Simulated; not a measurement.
# CHGe₂ (doublet): PBE, BLYP, r2SCAN, PBE0, B3LYP, r2SCAN0 over vertical spin and charge gaps and displaced geometries, cc-pVDZ, part 2 of 3

Gaussian basis; cc-pVDZ, all electrons in the functionals. Earlier steps stand in the parts before.

**16. r2SCAN, displaced geometry v2**

in.yaml

```yaml
crystal:
  periodic: [false, false, false]
  atoms:
    - {symbol: C, position_ang: [0.116188, 1.150197, -0.007024]}
    - {symbol: Ge, position_ang: [-0.048686, -0.069835, 1.399698]}
    - {symbol: Ge, position_ang: [0.027934, -0.102259, -1.398739]}
    - {symbol: H, position_ang: [0.111043, -1.303383, 0.014603]}
basis:
  gaussian: {orbitals: cc-pVDZ}
magnetization: {spin_polarized: true, initial_magnetization: 1}
hamiltonian: {xc: {name: r2SCAN}}
output: {forces: true}
```

On the command line:

```sh
$ dft run in.yaml --threads 1 --pin off --events-out ev --progress --plain --max-ram 2393MiB
```

What it wrote:

```text
Functional definition: r2SCAN
  name "r2SCAN"
  cite "Furness, Kaplan, Ning, Perdew & Sun, J. Phys. Chem. Lett. 11, 8208 (2020) doi:10.1021/acs.jpclett.0c02405"
  cite "Furness, Kaplan, Ning, Perdew & Sun, J. Phys. Chem. Lett. 11, 9248 (2020) doi:10.1021/acs.jpclett.0c03077"
  parent r2scan
  parameter k0 = 0.174
  parameter k1 = 0.065
  parameter a1 = 4.9479
  exchange = r2scan_x(k0 = k0, k1 = k1, a1 = a1)
  correlation = r2scan_c
988 factors; their error is unknown
mean field evaluation 1: about -114067.6549 eV, gradient 5.0e1 eV
mean field evaluation 2: about -113990.8271 eV, gradient 8.2e1 eV
mean field evaluation 4: about -114082.1604 eV, gradient 1.1e1 eV
mean field evaluation 8: about -114083.1905 eV, gradient 3.0e-1 eV
mean field evaluation 16: about -114083.1848 eV, gradient 3.2e-3 eV
mean field -114083.18482126 eV, -4192.4797138214 hartree, gradient 4.3e-5 eV, S^2 0.772445; 0 other end points of the search recorded, 0 dependent functions left out
the calculation of the forces begins
reference -114083.18483110 eV, -4192.4797141829 hartree; 36, 35 occupied and 37, 38 virtual orbitals, 988 factors
Total energy: -114083.18483110 eV, -4192.4797141829 hartree
Atom 0 at     0.116188     1.150197    -0.007024 Å, force    -0.112383    -0.187909    -0.066094 eV/Å
Atom 1 at    -0.048686    -0.069835     1.399698 Å, force     0.126232    -0.144946    -0.105951 eV/Å
Atom 2 at     0.027934    -0.102259    -1.398739 Å, force     0.124538    -0.088667     0.184391 eV/Å
Atom 3 at     0.111043    -1.303383     0.014603 Å, force    -0.138387     0.421522    -0.012347 eV/Å
Dipole moment:    -0.039159    -0.115325    -0.001214 e Å
```

Wall time 6.5 s (1 thread of Intel Xeon Platinum 8488C, shared host).

From the report: ⟨S²⟩ of the determinant 0.772 (pure doublet: 0.75).

From charge 0, doublet: +0.6 kcal/mol.

**17. PBE0, charge 0, doublet**

in.yaml

```yaml
crystal:
  periodic: [false, false, false]
  atoms:
    - {symbol: C, position_ang: [0.000000, 1.142498, 0.000000]}
    - {symbol: Ge, position_ang: [0.000000, -0.085908, 1.395128]}
    - {symbol: Ge, position_ang: [0.000000, -0.085908, -1.395128]}
    - {symbol: H, position_ang: [0.000000, -1.231762, 0.000000]}
basis:
  gaussian: {orbitals: cc-pVDZ}
magnetization: {spin_polarized: true, initial_magnetization: 1}
hamiltonian: {xc: {name: PBE0}}
output: {orbitals: {seedname: orbitals}}
```

The command is unchanged.

What it wrote, shortened:

```text
Functional definition: PBE0
  name "PBE0"
  cite "Adamo & Barone, J. Chem. Phys. 110, 6158 (1999) doi:10.1063/1.478522"
  cite "Perdew, Burke & Ernzerhof, Phys. Rev. Lett. 77, 3865 (1996) doi:10.1103/PhysRevLett.77.3865"
  parent pbe
[...]
835 factors; integrals over basis functions are off by at most 1.2e-3 eV
[...]
mean field -114068.86582907 eV, -4191.9535005641 hartree, gradient 8.1e-5 eV, S^2 0.766811; 0 other end points of the search recorded, 0 dependent functions left out
reference -114068.86584861 eV, -4191.9535012820 hartree; 36, 35 occupied and 37, 38 virtual orbitals, 835 factors
Total energy: -114068.86584861 eV, -4191.9535012820 hartree
```

It took 3.7 s on 1 thread of Intel Xeon Platinum 8488C, shared host.

From the report: ⟨S²⟩ of the determinant 0.767 (pure doublet: 0.75).

Orbitals, density, ELF and potential are computed afterwards from the orbital file.

Frontier orbitals at PBE0/cc-pVDZ (alpha spin), with the share of their density that lies nearest to each atom:

```tsv
orbital	energy (eV)	lies on
HOMO-1	-7.48	C1 61 %; H4 27 %; Ge2, Ge3 about 6 % each
HOMO	-7.04	C1 39 %; Ge2, Ge3 about 27 % each; H4 7 %
LUMO	-2.21	Ge2, Ge3 about 45 % each
```

ELF in a plane through or near 4 of the atoms.

Ten even steps from ' ' (0.00) to '@' (1.00):
```
                                                        
                                                        
                        ........                        
                    ::--==++++==--::                    
                ..::==**##%%%%##**==::..                
            ....::==**%%%%####%%##**==::....            
      ..::::::----++##%%**....**%%##++----::::::..      
  ..--++****++==--==**%%**....**%%**==--==++****++--..  
  --**%%%%##==::::--::==##******==::--::::==##%%%%**--  
..++%%@@@@##----****++..::----::..**++**----##@@@@%%++..
..++%%@@@@##----**++**..::::::....**++**----##@@@@%%++..
..++%%@@@@%%**------::::++####++::::------**@@@@@@%%++..
  --##@@@@@@%%##++====**@@@@@@@@**====++##%%@@@@@@##--  
  ..==##%%@@@@%%##++++##@@@@@@@@##++++##%%@@@@%%##==..  
    ..==**######++----**@@@@@@@@**----++######**==..    
        ..::::::......--##%%%%##--......::::::..        
                        ::----::                        
                                                        
                                                        
                                                        
```
The map spans 8.0 Å across and 7.6 Å up, centred on the molecule. Atoms in the plane (x, y in Å): C1 (0.0, 1.2), Ge2 (1.4, 0.0), Ge3 (-1.4, 0.0), H4 (0.0, -1.2).

On the surface of density 0.002 e/bohr³ the electrostatic potential runs from -0.57 V near C1 to 0.92 V near Ge2.

The spin density lies nearest to C1 76 %; H4 13 %.

**18. PBE0, charge 0, quartet**

Changes to in.yaml since step 17:

```diff
@@ -9,4 +9,4 @@
   gaussian: {orbitals: cc-pVDZ}
-magnetization: {spin_polarized: true, initial_magnetization: 1}
+magnetization: {spin_polarized: true, initial_magnetization: 3}
 hamiltonian: {xc: {name: PBE0}}
-output: {orbitals: {seedname: orbitals}}
+output: {forces: true, orbitals: {seedname: orbitals}}
```

Launched as before.

What it wrote:

```text
Functional definition: PBE0
  name "PBE0"
  cite "Adamo & Barone, J. Chem. Phys. 110, 6158 (1999) doi:10.1063/1.478522"
  cite "Perdew, Burke & Ernzerhof, Phys. Rev. Lett. 77, 3865 (1996) doi:10.1103/PhysRevLett.77.3865"
  parent pbe
  parameter a = 0.25
  parameter kappa = 0.804
  parameter beta = 0.06672455060314922
  exchange = (1 - a)*pbe_x(kappa = kappa, mu = beta*pi^2/3) + a*exact_x
  correlation = pbe_c(beta = beta)
835 factors; integrals over basis functions are off by at most 1.2e-3 eV
mean field evaluation 1: about -114060.6496 eV, gradient 3.0e1 eV
mean field evaluation 2: about -114041.4801 eV, gradient 5.5e1 eV
mean field evaluation 4: about -114066.1428 eV, gradient 2.8e0 eV
mean field evaluation 8: about -114066.2355 eV, gradient 2.8e-1 eV
mean field evaluation 16: about -114066.2370 eV, gradient 1.2e-3 eV
mean field evaluation 32: about -114066.0470 eV, gradient 3.0e0 eV
mean field -114066.23704479 eV, -4191.8568945235 hartree, gradient 7.3e-6 eV, S^2 3.772359; 3 other end points of the search recorded, 0 dependent functions left out
the calculation of the forces begins
reference -114066.23706644 eV, -4191.8568953191 hartree; 37, 34 occupied and 36, 39 virtual orbitals, 835 factors
Total energy: -114066.23706644 eV, -4191.8568953191 hartree
Atom 0 at     0.000000     1.142498     0.000000 Å, force     0.000000     0.966176     0.000000 eV/Å
Atom 1 at     0.000000    -0.085908     1.395128 Å, force    -0.000000    -0.528809     1.285373 eV/Å
Atom 2 at     0.000000    -0.085908    -1.395128 Å, force     0.000000    -0.528809    -1.285373 eV/Å
Atom 3 at     0.000000    -1.231762     0.000000 Å, force     0.000000     0.091442    -0.000000 eV/Å
Dipole moment:    -0.000000    -0.205278    -0.000000 e Å
```

It took 7.5 s on 1 thread of Intel Xeon Platinum 8488C, shared host.

From the report: ⟨S²⟩ of the determinant 3.772 (pure quartet: 3.75).

From charge 0, doublet: +60.6 kcal/mol.

**19. PBE0, charge 1, singlet**

Changes to in.yaml since step 18:

```diff
@@ -9,3 +9,4 @@
   gaussian: {orbitals: cc-pVDZ}
-magnetization: {spin_polarized: true, initial_magnetization: 3}
+total_charge: 1
+magnetization: {spin_polarized: true, initial_magnetization: 0}
 hamiltonian: {xc: {name: PBE0}}
```

Launched as before.

What it wrote:

```text
Functional definition: PBE0
  name "PBE0"
  cite "Adamo & Barone, J. Chem. Phys. 110, 6158 (1999) doi:10.1063/1.478522"
  cite "Perdew, Burke & Ernzerhof, Phys. Rev. Lett. 77, 3865 (1996) doi:10.1103/PhysRevLett.77.3865"
  parent pbe
  parameter a = 0.25
  parameter kappa = 0.804
  parameter beta = 0.06672455060314922
  exchange = (1 - a)*pbe_x(kappa = kappa, mu = beta*pi^2/3) + a*exact_x
  correlation = pbe_c(beta = beta)
835 factors; integrals over basis functions are off by at most 1.2e-3 eV
mean field evaluation 1: about -114026.4477 eV, gradient 7.1e1 eV
mean field evaluation 2: about -113954.4586 eV, gradient 8.8e1 eV
mean field evaluation 4: about -114058.1799 eV, gradient 1.0e1 eV
mean field evaluation 8: about -114059.3541 eV, gradient 1.5e0 eV
mean field evaluation 16: about -114059.3903 eV, gradient 7.3e-4 eV
mean field evaluation 32: about -114059.7381 eV, gradient 1.3e0 eV
mean field evaluation 64: about -114059.6525 eV, gradient 1.4e0 eV
mean field evaluation 96: about -114059.7739 eV, gradient 3.0e-2 eV
mean field evaluation 128: about -114059.3106 eV, gradient 6.2e0 eV
mean field -114059.77420623 eV, -4191.6193895873 hartree, gradient 5.3e-9 eV, S^2 1.021610; 8 other end points of the search recorded, 0 dependent functions left out
the calculation of the forces begins
reference -114059.77422915 eV, -4191.6193904294 hartree; 35, 35 occupied and 38, 38 virtual orbitals, 835 factors
Total energy: -114059.77422915 eV, -4191.6193904294 hartree
Atom 0 at     0.000000     1.142498     0.000000 Å, force     0.000000     0.800070     0.000000 eV/Å
Atom 1 at     0.000000    -0.085908     1.395128 Å, force     0.000000    -0.430665     0.506390 eV/Å
Atom 2 at     0.000000    -0.085908    -1.395128 Å, force    -0.000000    -0.430665    -0.506390 eV/Å
Atom 3 at     0.000000    -1.231762     0.000000 Å, force    -0.000000     0.061260    -0.000000 eV/Å
Dipole moment:     0.000000    -0.250022    -0.000000 e Å
```

Run time: 31 s. Hardware: 1 thread of Intel Xeon Platinum 8488C, shared host.

From the report: ⟨S²⟩ of the determinant 1.022 (pure singlet: 0.00). The determinant of PBE0 (⟨S²⟩ 1.02) is far from a pure spin state, so its energy mixes those of several spin states; that is harmless only where they are near-degenerate.

From charge 0, doublet: +209.7 kcal/mol.

Orbitals, density, ELF and potential are computed afterwards from the orbital file.

Frontier orbitals at PBE0/cc-pVDZ (alpha spin), with the share of their density that lies nearest to each atom:

```tsv
orbital	energy (eV)	lies on
HOMO	-13.46	C1 55 %; Ge2, Ge3 about 19 % each
LUMO	-9.12	C1 71 %; H4 17 %; Ge2, Ge3 about 6 % each
```

ELF in a plane through or near 4 of the atoms.

Ten even steps from ' ' (0.00) to '@' (1.00):
```
                                                        
                                                        
                        ........                        
                    ..--==++++==--..                    
                  ..--++##%%%%##++--..                  
            ......::==##%%####%%##==::......            
      ..::----------++##++....++##++----------::..      
    ::++####**==----++##++....++##++----==**####++::    
  ..++%%@@##==::::--::--********--::--::::==##@@%%++..  
  ::##@@@@##----****++..::----::..**++**----##@@@@##::  
  --##@@@@##----**++**..::----::..**++**----##@@@@##--  
  ::##@@@@%%++::----::::++####++::::----::++%%@@@@##::  
    ==%%@@@@%%**==----**@@@@@@@@**----==**%%@@@@%%==    
    ..--**%%%%##++====%%@@@@@@@@##====++##%%%%**--..    
      ..::======--::--##@@@@@@@@##--::--======::..      
                    ..==%%@@@@%%==..                    
                      ..--====--..                      
                                                        
                                                        
                                                        
```
The map spans 8.0 Å across and 7.6 Å up, centred on the molecule. Atoms in the plane (x, y in Å): C1 (0.0, 1.2), Ge2 (1.4, 0.0), Ge3 (-1.4, 0.0), H4 (0.0, -1.2).

On the surface of density 0.002 e/bohr³ the electrostatic potential runs from 4.22 V near C1 to 6.62 V near H4.

The spin density lies nearest to C1 53 % (beta excess); Ge2, Ge3 about 18 % each; H4 10 % (beta excess).

**20. PBE0, charge 1, triplet**

Changes to in.yaml since step 19:

```diff
@@ -10,3 +10,3 @@
 total_charge: 1
-magnetization: {spin_polarized: true, initial_magnetization: 0}
+magnetization: {spin_polarized: true, initial_magnetization: 2}
 hamiltonian: {xc: {name: PBE0}}
```

Launched as before.

What it wrote:

```text
Functional definition: PBE0
  name "PBE0"
  cite "Adamo & Barone, J. Chem. Phys. 110, 6158 (1999) doi:10.1063/1.478522"
  cite "Perdew, Burke & Ernzerhof, Phys. Rev. Lett. 77, 3865 (1996) doi:10.1103/PhysRevLett.77.3865"
  parent pbe
  parameter a = 0.25
  parameter kappa = 0.804
  parameter beta = 0.06672455060314922
  exchange = (1 - a)*pbe_x(kappa = kappa, mu = beta*pi^2/3) + a*exact_x
  correlation = pbe_c(beta = beta)
835 factors; integrals over basis functions are off by at most 1.2e-3 eV
mean field evaluation 1: about -114033.3849 eV, gradient 6.5e1 eV
mean field evaluation 2: about -113962.9830 eV, gradient 8.5e1 eV
mean field evaluation 4: about -114058.6985 eV, gradient 1.0e1 eV
mean field evaluation 8: about -114060.0558 eV, gradient 6.3e-1 eV
mean field evaluation 16: about -114060.0640 eV, gradient 1.4e-3 eV
mean field evaluation 32: about -114059.2303 eV, gradient 5.3e0 eV
mean field -114060.06401623 eV, -4191.6300399083 hartree, gradient 1.1e-5 eV, S^2 2.027454; 2 other end points of the search recorded, 0 dependent functions left out
the calculation of the forces begins
reference -114060.06403917 eV, -4191.6300407513 hartree; 36, 34 occupied and 37, 39 virtual orbitals, 835 factors
Total energy: -114060.06403917 eV, -4191.6300407513 hartree
Atom 0 at     0.000000     1.142498     0.000000 Å, force     0.000000     1.241543     0.000000 eV/Å
Atom 1 at     0.000000    -0.085908     1.395128 Å, force    -0.000000    -0.662842     0.537475 eV/Å
Atom 2 at     0.000000    -0.085908    -1.395128 Å, force     0.000000    -0.662842    -0.537475 eV/Å
Atom 3 at     0.000000    -1.231762     0.000000 Å, force     0.000000     0.084141    -0.000000 eV/Å
Dipole moment:     0.000000    -0.226389    -0.000000 e Å
```

Wall time 6.5 s (1 thread of Intel Xeon Platinum 8488C, shared host).

From the report: ⟨S²⟩ of the determinant 2.027 (pure triplet: 2.00).

From charge 0, doublet: +203.0 kcal/mol.

**21. PBE0, displaced geometry v1**

in.yaml

```yaml
crystal:
  periodic: [false, false, false]
  atoms:
    - {symbol: C, position_ang: [-0.020891, 1.130222, 0.029943]}
    - {symbol: Ge, position_ang: [-0.021724, -0.114326, 1.413918]}
    - {symbol: Ge, position_ang: [0.026240, -0.055016, -1.418952]}
    - {symbol: H, position_ang: [-0.076537, -1.263684, 0.005979]}
basis:
  gaussian: {orbitals: cc-pVDZ}
magnetization: {spin_polarized: true, initial_magnetization: 1}
hamiltonian: {xc: {name: PBE0}}
output: {orbitals: {seedname: orbitals}}
```

The command is unchanged.

What it wrote, shortened:

```text
Functional definition: PBE0
  name "PBE0"
  cite "Adamo & Barone, J. Chem. Phys. 110, 6158 (1999) doi:10.1063/1.478522"
  cite "Perdew, Burke & Ernzerhof, Phys. Rev. Lett. 77, 3865 (1996) doi:10.1103/PhysRevLett.77.3865"
  parent pbe
[...]
834 factors; integrals over basis functions are off by at most 1.3e-3 eV
[...]
mean field -114068.85355507 eV, -4191.9530495030 hartree, gradient 4.7e-5 eV, S^2 0.767290; 0 other end points of the search recorded, 0 dependent functions left out
reference -114068.85357473 eV, -4191.9530502255 hartree; 36, 35 occupied and 37, 38 virtual orbitals, 834 factors
Total energy: -114068.85357473 eV, -4191.9530502255 hartree
```

Run time: 3.9 s. Hardware: 1 thread of Intel Xeon Platinum 8488C, shared host.

From the report: ⟨S²⟩ of the determinant 0.767 (pure doublet: 0.75).

From charge 0, doublet: +0.3 kcal/mol.

**22. PBE0, displaced geometry v2**

in.yaml

```yaml
crystal:
  periodic: [false, false, false]
  atoms:
    - {symbol: C, position_ang: [0.116188, 1.150197, -0.007024]}
    - {symbol: Ge, position_ang: [-0.048686, -0.069835, 1.399698]}
    - {symbol: Ge, position_ang: [0.027934, -0.102259, -1.398739]}
    - {symbol: H, position_ang: [0.111043, -1.303383, 0.014603]}
basis:
  gaussian: {orbitals: cc-pVDZ}
magnetization: {spin_polarized: true, initial_magnetization: 1}
hamiltonian: {xc: {name: PBE0}}
output: {forces: true, orbitals: {seedname: orbitals}}
```

Same command.

What it wrote:

```text
Functional definition: PBE0
  name "PBE0"
  cite "Adamo & Barone, J. Chem. Phys. 110, 6158 (1999) doi:10.1063/1.478522"
  cite "Perdew, Burke & Ernzerhof, Phys. Rev. Lett. 77, 3865 (1996) doi:10.1103/PhysRevLett.77.3865"
  parent pbe
  parameter a = 0.25
  parameter kappa = 0.804
  parameter beta = 0.06672455060314922
  exchange = (1 - a)*pbe_x(kappa = kappa, mu = beta*pi^2/3) + a*exact_x
  correlation = pbe_c(beta = beta)
834 factors; integrals over basis functions are off by at most 1.3e-3 eV
mean field evaluation 1: about -114059.1195 eV, gradient 4.1e1 eV
mean field evaluation 2: about -114012.7678 eV, gradient 7.2e1 eV
mean field evaluation 4: about -114068.5624 eV, gradient 5.2e0 eV
mean field evaluation 8: about -114068.8347 eV, gradient 4.0e-1 eV
mean field evaluation 16: about -114068.8383 eV, gradient 8.7e-4 eV
mean field -114068.83831370 eV, -4191.9524893928 hartree, gradient 3.4e-5 eV, S^2 0.768074; 0 other end points of the search recorded, 0 dependent functions left out
the calculation of the forces begins
reference -114068.83833344 eV, -4191.9524901182 hartree; 36, 35 occupied and 37, 38 virtual orbitals, 834 factors
Total energy: -114068.83833344 eV, -4191.9524901182 hartree
Atom 0 at     0.116188     1.150197    -0.007024 Å, force    -0.113106    -0.267029    -0.066513 eV/Å
Atom 1 at    -0.048686    -0.069835     1.399698 Å, force     0.123207    -0.101485    -0.137637 eV/Å
Atom 2 at     0.027934    -0.102259    -1.398739 Å, force     0.119849    -0.043133     0.215757 eV/Å
Atom 3 at     0.111043    -1.303383     0.014603 Å, force    -0.129949     0.411647    -0.011606 eV/Å
Dipole moment:    -0.042777    -0.121107    -0.001240 e Å
```

Run time: 4.7 s. Hardware: 1 thread of Intel Xeon Platinum 8488C, shared host.

From the report: ⟨S²⟩ of the determinant 0.768 (pure doublet: 0.75).

From charge 0, doublet: +0.6 kcal/mol.

**23. B3LYP, charge 0, doublet**

in.yaml

```yaml
crystal:
  periodic: [false, false, false]
  atoms:
    - {symbol: C, position_ang: [0.000000, 1.142498, 0.000000]}
    - {symbol: Ge, position_ang: [0.000000, -0.085908, 1.395128]}
    - {symbol: Ge, position_ang: [0.000000, -0.085908, -1.395128]}
    - {symbol: H, position_ang: [0.000000, -1.231762, 0.000000]}
basis:
  gaussian: {orbitals: cc-pVDZ}
magnetization: {spin_polarized: true, initial_magnetization: 1}
hamiltonian: {xc: {name: B3LYP}}
```

Same command.

What it wrote, shortened:

```text
Functional definition: B3LYP
  name "B3LYP"
  cite "Stephens, Devlin, Chabalowski & Frisch, J. Phys. Chem. 98, 11623 (1994) doi:10.1021/j100096a001"
  cite "Becke, Phys. Rev. A 38, 3098 (1988) doi:10.1103/PhysRevA.38.3098"
  cite "Lee, Yang & Parr, Phys. Rev. B 37, 785 (1988) doi:10.1103/PhysRevB.37.785"
  cite "Vosko, Wilk & Nusair, Can. J. Phys. 58, 1200 (1980) doi:10.1139/p80-159"
[...]
835 factors; integrals over basis functions are off by at most 1.2e-3 eV
[...]
mean field -114086.93735685 eV, -4192.6176169606 hartree, gradient 7.8e-5 eV, S^2 0.762718; 0 other end points of the search recorded, 0 dependent functions left out
reference -114086.93754451 eV, -4192.6176238569 hartree; 36, 35 occupied and 37, 38 virtual orbitals, 835 factors
Total energy: -114086.93754451 eV, -4192.6176238569 hartree
```

It took 3.5 s on 1 thread of Intel Xeon Platinum 8488C, shared host.

From the report: ⟨S²⟩ of the determinant 0.763 (pure doublet: 0.75).

**24. B3LYP, charge 0, quartet**

Changes to in.yaml since step 23:

```diff
@@ -9,3 +9,3 @@
   gaussian: {orbitals: cc-pVDZ}
-magnetization: {spin_polarized: true, initial_magnetization: 1}
+magnetization: {spin_polarized: true, initial_magnetization: 3}
 hamiltonian: {xc: {name: B3LYP}}
```

Same command.

What it wrote, shortened:

```text
Functional definition: B3LYP
  name "B3LYP"
  cite "Stephens, Devlin, Chabalowski & Frisch, J. Phys. Chem. 98, 11623 (1994) doi:10.1021/j100096a001"
  cite "Becke, Phys. Rev. A 38, 3098 (1988) doi:10.1103/PhysRevA.38.3098"
  cite "Lee, Yang & Parr, Phys. Rev. B 37, 785 (1988) doi:10.1103/PhysRevB.37.785"
  cite "Vosko, Wilk & Nusair, Can. J. Phys. 58, 1200 (1980) doi:10.1139/p80-159"
[...]
835 factors; integrals over basis functions are off by at most 1.2e-3 eV
[...]
mean field -114084.26290260 eV, -4192.5193325798 hartree, gradient 5.6e-6 eV, S^2 3.762540; 6 other end points of the search recorded, 0 dependent functions left out
reference -114084.26309866 eV, -4192.5193397850 hartree; 37, 34 occupied and 36, 39 virtual orbitals, 835 factors
Total energy: -114084.26309866 eV, -4192.5193397850 hartree
```

Wall time 11 s (1 thread of Intel Xeon Platinum 8488C, shared host).

From the report: ⟨S²⟩ of the determinant 3.763 (pure quartet: 3.75).

From charge 0, doublet: +61.7 kcal/mol.

[end of part 2 of 3]
